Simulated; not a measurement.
# C3H8GeO: single points with varied inputs

How do the results and run time of C3H8GeO respond when the settings are drawn wide?

Computed with an electronic-structure code, Gaussian basis. Level: the settings change from run to run.

### Step 1. The relaxed structure

The geometry comes from an earlier relaxation with PBE0-D4 in a triple-zeta def2 set; it is a stationary point, not always the lowest conformer.

SMILES `C[CH2][Ge][O]C`, 13 atoms, charge 0, spin multiplicity 1.

Atoms are counted from 1 here; the program's logs count them from 0.

Bond lengths: C1–C2 1.519 Å, C1–H6 1.091 Å, C1–H7 1.094 Å, C1–H8 1.091 Å, C2–Ge3 1.993 Å, C2–H9 1.100 Å, C2–H10 1.100 Å, Ge3–O4 1.790 Å, O4–C5 1.406 Å, C5–H11 1.098 Å, C5–H12 1.095 Å, C5–H13 1.095 Å. Angles: C2–C1–H6 111.4°, C2–C1–H7 111.6°, C2–C1–H8 111.3°, H6–C1–H7 107.9°, H6–C1–H8 106.5°, H7–C1–H8 107.9°, C1–C2–Ge3 118.5°, C1–C2–H9 111.3°, C1–C2–H10 111.4°, Ge3–C2–H9 105.1°, Ge3–C2–H10 105.2°, H9–C2–H10 104.2°, C2–Ge3–O4 96.0°, Ge3–O4–C5 121.7°, O4–C5–H11 112.6°, O4–C5–H12 109.7°, O4–C5–H13 109.7°, H11–C5–H12 108.3° and more.

### Step 2. B3LYP/6-31G*

This run has atoms shaken by 0.03 Å, D3(BJ) with three-body dispersion, high accuracy.

Input file in.yaml:

```yaml
crystal:
  periodic: [false, false, false]
  atoms:
    - {symbol: C, position_ang: [-1.842450, -0.155247, -0.131670]}
    - {symbol: C, position_ang: [-1.065509, -1.157177, -0.810943]}
    - {symbol: Ge, position_ang: [1.038890, -1.042021, -0.650092]}
    - {symbol: O, position_ang: [0.955538, 0.442358, 0.408448]}
    - {symbol: C, position_ang: [2.128865, 1.129918, 0.755731]}
    - {symbol: H, position_ang: [-1.608496, 0.845785, -0.620283]}
    - {symbol: H, position_ang: [-2.930258, -0.324863, -0.303447]}
    - {symbol: H, position_ang: [-1.657557, -0.120702, 0.913341]}
    - {symbol: H, position_ang: [-1.290446, -2.204066, -0.371301]}
    - {symbol: H, position_ang: [-1.165144, -1.330749, -1.868708]}
    - {symbol: H, position_ang: [3.056118, 0.511318, 0.488346]}
    - {symbol: H, position_ang: [2.108814, 1.146502, 1.837239]}
    - {symbol: H, position_ang: [2.241559, 2.131776, 0.400249]}
basis:
  gaussian: {orbitals: "6-31G*"}
hamiltonian: {xc: {name: B3LYP}, dispersion: d3bjatm}
accuracy: high
```

Launch:

```sh
$ dft run in.yaml --threads 2 --pin off --events-out ev --progress --plain --max-ram 32768MiB --backend cpu
```

Log:

```text
Functional definition: B3LYP
  name "B3LYP"
  cite "Stephens, Devlin, Chabalowski & Frisch, J. Phys. Chem. 98, 11623 (1994) doi:10.1021/j100096a001"
  cite "Becke, Phys. Rev. A 38, 3098 (1988) doi:10.1103/PhysRevA.38.3098"
  cite "Lee, Yang & Parr, Phys. Rev. B 37, 785 (1988) doi:10.1103/PhysRevB.37.785"
  cite "Vosko, Wilk & Nusair, Can. J. Phys. 58, 1200 (1980) doi:10.1139/p80-159"
  parameter a0 = 0.2
  parameter ax = 0.72
  parameter ac = 0.81
  exchange = (1 - a0 - ax)*slater_x + ax*b88_x + a0*exact_x
  correlation = (1 - ac)*vwn_rpa_c + ac*lyp_c
2534 factors; integrals over basis functions are off by at most 8.2e-9 eV
mean field evaluation 1: about -61787.6623 eV, gradient 7.3e1 eV
mean field evaluation 2: about -61733.3252 eV, gradient 1.6e2 eV
mean field evaluation 4: about -61799.5356 eV, gradient 9.4e0 eV
mean field evaluation 8: about -61799.9223 eV, gradient 1.4e0 eV
mean field evaluation 16: about -61799.9274 eV, gradient 3.3e-4 eV
mean field -61799.92735784 eV, -2271.1054409054 hartree, gradient 6.0e-8 eV, S^2 0.000000; 0 other end points of the search recorded, 0 dependent functions left out
reference -61799.92739923 eV, -2271.1054424263 hartree; 33, 33 occupied and 78, 78 virtual orbitals, 2534 factors
Total energy: -61800.39438518 eV, -2271.1226038435 hartree
```

Wall time 5.5 s (2 threads of AMD EPYC 7R13, shared host); peak memory 0.55 GiB.

### Step 3. r2SCAN50/6-31G

Set apart from the defaults: atoms shaken by 0.08 Å.

Input file in.yaml:

```yaml
crystal:
  periodic: [false, false, false]
  atoms:
    - {symbol: C, position_ang: [-1.927799, -0.117871, -0.123889]}
    - {symbol: C, position_ang: [-0.910001, -1.140449, -0.898993]}
    - {symbol: Ge, position_ang: [0.949401, -1.022282, -0.663621]}
    - {symbol: O, position_ang: [1.064267, 0.473802, 0.366255]}
    - {symbol: C, position_ang: [2.159087, 1.043372, 0.684649]}
    - {symbol: H, position_ang: [-1.824845, 0.845098, -0.497303]}
    - {symbol: H, position_ang: [-2.918615, -0.378904, -0.354359]}
    - {symbol: H, position_ang: [-1.752169, -0.136241, 0.913646]}
    - {symbol: H, position_ang: [-1.178225, -2.160986, -0.484400]}
    - {symbol: H, position_ang: [-1.227902, -1.205981, -1.947107]}
    - {symbol: H, position_ang: [2.940875, 0.690902, 0.528348]}
    - {symbol: H, position_ang: [2.133989, 1.069300, 1.673309]}
    - {symbol: H, position_ang: [2.287441, 2.049130, 0.351870]}
basis:
  gaussian: {orbitals: 6-31G}
hamiltonian: {xc: {name: r2SCAN50}}
```

Launched as before.

Log, shortened:

```text
Functional definition: r2SCAN50
  name "r2SCAN50"
  cite "Bursch, Neugebauer, Ehlert & Grimme, J. Chem. Phys. 156, 134105 (2022) doi:10.1063/5.0086040"
  cite "Furness, Kaplan, Ning, Perdew & Sun, J. Phys. Chem. Lett. 11, 8208 (2020) doi:10.1021/acs.jpclett.0c02405"
  cite "Furness, Kaplan, Ning, Perdew & Sun, J. Phys. Chem. Lett. 11, 9248 (2020) doi:10.1021/acs.jpclett.0c03077"
  parent r2scan
[...]
963 factors; integrals over basis functions are off by at most 2.9e-4 eV
[...]
mean field -61787.55149305 eV, -2270.6506362629 hartree, gradient 7.8e-6 eV, S^2 0.000000; 0 other end points of the search recorded, 0 dependent functions left out
reference -61787.55149874 eV, -2270.6506364719 hartree; 33, 33 occupied and 48, 48 virtual orbitals, 963 factors
Total energy: -61787.55149874 eV, -2270.6506364719 hartree
```

Run time: 2.9 s. Hardware: 2 threads of AMD EPYC 7R13, shared host.

### Step 4. B97/pcseg-2

Options: atoms shaken by 0.08 Å, a point charge of 1.00 e beside it.

Input file in.yaml:

```yaml
crystal:
  periodic: [false, false, false]
  atoms:
    - {symbol: C, position_ang: [-1.919717, -0.104387, -0.320708]}
    - {symbol: C, position_ang: [-0.978881, -1.281938, -0.787890]}
    - {symbol: Ge, position_ang: [0.914925, -0.982764, -0.541980]}
    - {symbol: O, position_ang: [0.951195, 0.460555, 0.388172]}
    - {symbol: C, position_ang: [2.096214, 1.056181, 0.831960]}
    - {symbol: H, position_ang: [-1.591807, 0.840029, -0.508677]}
    - {symbol: H, position_ang: [-2.938493, -0.396679, -0.399970]}
    - {symbol: H, position_ang: [-1.713427, 0.027034, 0.850958]}
    - {symbol: H, position_ang: [-1.167443, -2.091760, -0.408835]}
    - {symbol: H, position_ang: [-1.117333, -1.319139, -1.868484]}
    - {symbol: H, position_ang: [2.976089, 0.546943, 0.476838]}
    - {symbol: H, position_ang: [2.120433, 1.126090, 1.975317]}
    - {symbol: H, position_ang: [2.213306, 2.061877, 0.355663]}
basis:
  gaussian: {orbitals: pcseg-2, point_charges: [{charge: 1.00, position_ang: [7.281, -0.670, 0.410]}]}
hamiltonian: {xc: {name: B97}}
output: {forces: true}
```

Launch:

```sh
$ dft run in.yaml --threads 2 --pin off --events-out ev --progress --plain --max-ram 32768MiB --backend cuda --devices 0, --max-vram 18GiB
```

Log, shortened:

```text
Functional definition: B97
  name "B97"
  cite "Becke, J. Chem. Phys. 107, 8554 (1997) doi:10.1063/1.475007"
[...]
      + integral(e_c_pw_opposite_spin*poly(b97_u_opposite, cos0, cos1, cos2))
1430 factors; their error is unknown
[...]
mean field -61803.89939427 eV, -2271.2514105517 hartree, gradient 2.3e-5 eV, S^2 0.000000; 0 other end points of the search recorded, 0 dependent functions left out
[...]
reference -61803.89943045 eV, -2271.2514118815 hartree; 33, 33 occupied and 242, 242 virtual orbitals, 1430 factors
Total energy: -61803.89943045 eV, -2271.2514118815 hartree
Atom 0 at    -1.919717    -0.104387    -0.320708 Å, force     1.582974    -3.314987     4.764379 eV/Å
Atom 1 at    -0.978881    -1.281938    -0.787890 Å, force     0.900506    10.505301    -4.215126 eV/Å
Atom 2 at     0.914925    -0.982764    -0.541980 Å, force     1.349806    -2.167618    -1.317719 eV/Å
Atom 3 at     0.951195     0.460555     0.388172 Å, force    -1.405724     1.349047     0.967933 eV/Å
Atom 4 at     2.096214     1.056181     0.831960 Å, force     0.826096     1.727347     1.022035 eV/Å
Atom 5 at    -1.591807     0.840029    -0.508677 Å, force     0.372516     2.629654    -1.935252 eV/Å
Atom 6 at    -2.938493    -0.396679    -0.399970 Å, force    -0.952427     0.446557    -0.473736 eV/Å
Atom 7 at    -1.713427     0.027034     0.850958 Å, force    -0.774507    -0.755118    -1.831769 eV/Å
Atom 8 at    -1.167443    -2.091760    -0.408835 Å, force    -2.459640    -8.890351     4.067573 eV/Å
Atom 9 at    -1.117333    -1.319139    -1.868484 Å, force     0.170907    -0.534483    -0.338052 eV/Å
Atom 10 at     2.976089     0.546943     0.476838 Å, force     0.804019    -0.759847     0.045614 eV/Å
Atom 11 at     2.120433     1.126090     1.975317 Å, force    -0.026745     0.068093    -1.470247 eV/Å
Atom 12 at     2.213306     2.061877     0.355663 Å, force    -0.338735    -0.289395     0.729251 eV/Å
Dipole moment:    -0.315741     0.028535    -0.012724 e Å
```

Run time: 9.5 s. Hardware: 1 × H100 (card shared with other runs) with 2 threads of AMD EPYC 7R13, shared host; peak host memory 0.9 GiB.

Largest force 11.355 eV/Å, dipole 1.52 D.

### Step 5. r2SCAN50/6-31G

Options: density fitting with def2-universal-jkfit, relativity set to scalar, the search for lower states set to off.

Input file in.yaml:

```yaml
crystal:
  periodic: [false, false, false]
  atoms:
    - {symbol: C, position_ang: [-1.863006, -0.123267, -0.164827]}
    - {symbol: C, position_ang: [-0.991749, -1.194874, -0.797684]}
    - {symbol: Ge, position_ang: [0.987072, -1.045967, -0.608168]}
    - {symbol: O, position_ang: [0.969997, 0.468591, 0.346388]}
    - {symbol: C, position_ang: [2.158608, 1.077425, 0.785176]}
    - {symbol: H, position_ang: [-1.630134, 0.865477, -0.564230]}
    - {symbol: H, position_ang: [-2.926527, -0.313740, -0.337780]}
    - {symbol: H, position_ang: [-1.703481, -0.067178, 0.913466]}
    - {symbol: H, position_ang: [-1.242677, -2.193745, -0.412269]}
    - {symbol: H, position_ang: [-1.172193, -1.270138, -1.879754]}
    - {symbol: H, position_ang: [3.055336, 0.523308, 0.477641]}
    - {symbol: H, position_ang: [2.154782, 1.147607, 1.877472]}
    - {symbol: H, position_ang: [2.224373, 2.091801, 0.379269]}
basis:
  gaussian: {orbitals: 6-31G, fitting: {mean_field: def2-universal-jkfit}}
hamiltonian: {xc: {name: r2SCAN50}, pseudopotentials: {relativity: scalar}}
scf: {lower_state_search: off}
output: {forces: true}
```

Launch:

```sh
$ dft run in.yaml --threads 2 --pin off --events-out ev --progress --plain --max-ram 32768MiB --backend cpu
```

Log, shortened:

```text
Functional definition: r2SCAN50
  name "r2SCAN50"
  cite "Bursch, Neugebauer, Ehlert & Grimme, J. Chem. Phys. 156, 134105 (2022) doi:10.1063/5.0086040"
  cite "Furness, Kaplan, Ning, Perdew & Sun, J. Phys. Chem. Lett. 11, 8208 (2020) doi:10.1021/acs.jpclett.0c02405"
  cite "Furness, Kaplan, Ning, Perdew & Sun, J. Phys. Chem. Lett. 11, 9248 (2020) doi:10.1021/acs.jpclett.0c03077"
  parent r2scan
[...]
712 factors; integrals over basis functions are off by at most 4.3e-2 eV
[...]
mean field -62265.34621044 eV, -2288.2092682663 hartree, gradient 2.2e-6 eV, S^2 0.000000; 0 other end points of the search recorded, 0 dependent functions left out
[...]
reference -62265.34621619 eV, -2288.2092684776 hartree; 33, 33 occupied and 48, 48 virtual orbitals, 712 factors
Total energy: -62265.34621619 eV, -2288.2092684776 hartree
Relativity: scalar
[...]
Atom 5 at    -1.630134     0.865477    -0.564230 Å, force    -0.015357    -0.232879     0.097479 eV/Å
Atom 6 at    -2.926527    -0.313740    -0.337780 Å, force     0.224866    -0.002015     0.009924 eV/Å
Atom 7 at    -1.703481    -0.067178     0.913466 Å, force     0.002262    -0.011035    -0.251739 eV/Å
Atom 8 at    -1.242677    -2.193745    -0.412269 Å, force     0.020604     0.194966    -0.028856 eV/Å
Atom 9 at    -1.172193    -1.270138    -1.879754 Å, force     0.011616     0.058654     0.187847 eV/Å
Atom 10 at     3.055336     0.523308     0.477641 Å, force    -0.226772     0.142751     0.079348 eV/Å
Atom 11 at     2.154782     1.147607     1.877472 Å, force     0.002167    -0.016732    -0.336861 eV/Å
Atom 12 at     2.224373     2.091801     0.379269 Å, force    -0.020036    -0.310914     0.129091 eV/Å
Dipole moment:     0.138271    -0.069530    -0.037746 e Å
Checks for a lower state left out: stability, starts, cluster_reference, orbital_swaps, neighbouring_geometries, increment
```

Wall time 1.9 s (2 threads of AMD EPYC 7R13, shared host).

Largest force 0.993 eV/Å, dipole 0.77 D.

### Step 6. wPBEh/cc-pVTZ

Options: density fitting with def2-universal-jkfit, the search for lower states set to light.

in.yaml: that of step 5 with these lines changed.

```diff
@@ -17,5 +17,5 @@
 basis:
-  gaussian: {orbitals: 6-31G, fitting: {mean_field: def2-universal-jkfit}}
-hamiltonian: {xc: {name: r2SCAN50}, pseudopotentials: {relativity: scalar}}
-scf: {lower_state_search: off}
+  gaussian: {orbitals: cc-pVTZ, fitting: {mean_field: def2-universal-jkfit}}
+hamiltonian: {xc: {name: wPBEh}}
+scf: {lower_state_search: light}
 output: {forces: true}
```

Launch:

```sh
$ dft run in.yaml --threads 2 --pin off --events-out ev --progress --plain --max-ram 32768MiB --backend cuda --devices 0, --max-vram 18GiB
```

Log, shortened:

```text
Functional definition: wPBEh
  name "wPBEh"
  cite "Heyd, Scuseria & Ernzerhof, J. Chem. Phys. 118, 8207 (2003) doi:10.1063/1.1564060"
  cite "Krukau, Vydrov, Izmaylov & Scuseria, J. Chem. Phys. 125, 224106 (2006) doi:10.1063/1.2404663"
  cite "Heyd & Scuseria, J. Chem. Phys. 120, 7274 (2004) doi:10.1063/1.1668634"
  cite "Ernzerhof & Perdew, J. Chem. Phys. 109, 3313 (1998) doi:10.1063/1.476928"
  cite "Perdew, Burke & Ernzerhof, Phys. Rev. Lett. 77, 3865 (1996) doi:10.1103/PhysRevLett.77.3865"
  parent pbe
[...]
712 factors; integrals over basis functions are off by at most 9.7e-1 eV
712 factors; integrals over basis functions are off by at most 1.8e-7 eV
[...]
mean field -61796.67404813 eV, -2270.9858839787 hartree, gradient 4.4e-5 eV, S^2 0.000000; 0 other end points of the search recorded, 0 dependent functions left out
[...]
Atom 3 at     0.969997     0.468591     0.346388 Å, force    -0.030188    -0.039977    -0.029337 eV/Å
Atom 4 at     2.158608     1.077425     0.785176 Å, force     0.069210     0.048074     0.036237 eV/Å
Atom 5 at    -1.630134     0.865477    -0.564230 Å, force    -0.010057    -0.028949     0.012262 eV/Å
Atom 6 at    -2.926527    -0.313740    -0.337780 Å, force     0.026675     0.008283     0.006640 eV/Å
Atom 7 at    -1.703481    -0.067178     0.913466 Å, force    -0.007621    -0.000239    -0.031270 eV/Å
Atom 8 at    -1.242677    -2.193745    -0.412269 Å, force     0.011343     0.031887    -0.013672 eV/Å
Atom 9 at    -1.172193    -1.270138    -1.879754 Å, force     0.010152     0.001892     0.033859 eV/Å
Atom 10 at     3.055336     0.523308     0.477641 Å, force    -0.027642     0.019659     0.010977 eV/Å
Atom 11 at     2.154782     1.147607     1.877472 Å, force     0.005727     0.003556    -0.036821 eV/Å
Atom 12 at     2.224373     2.091801     0.379269 Å, force     0.002599    -0.032102     0.018871 eV/Å
Dipole moment:     0.051498    -0.008659    -0.003353 e Å
```

It took 6.5 s on 1 × H100 (card shared with other runs) with 2 threads of AMD EPYC 7R13, shared host; peak host memory 0.81 GiB.

Largest force 0.092 eV/Å, dipole 0.25 D.

(Continued in part 2 of 2.)
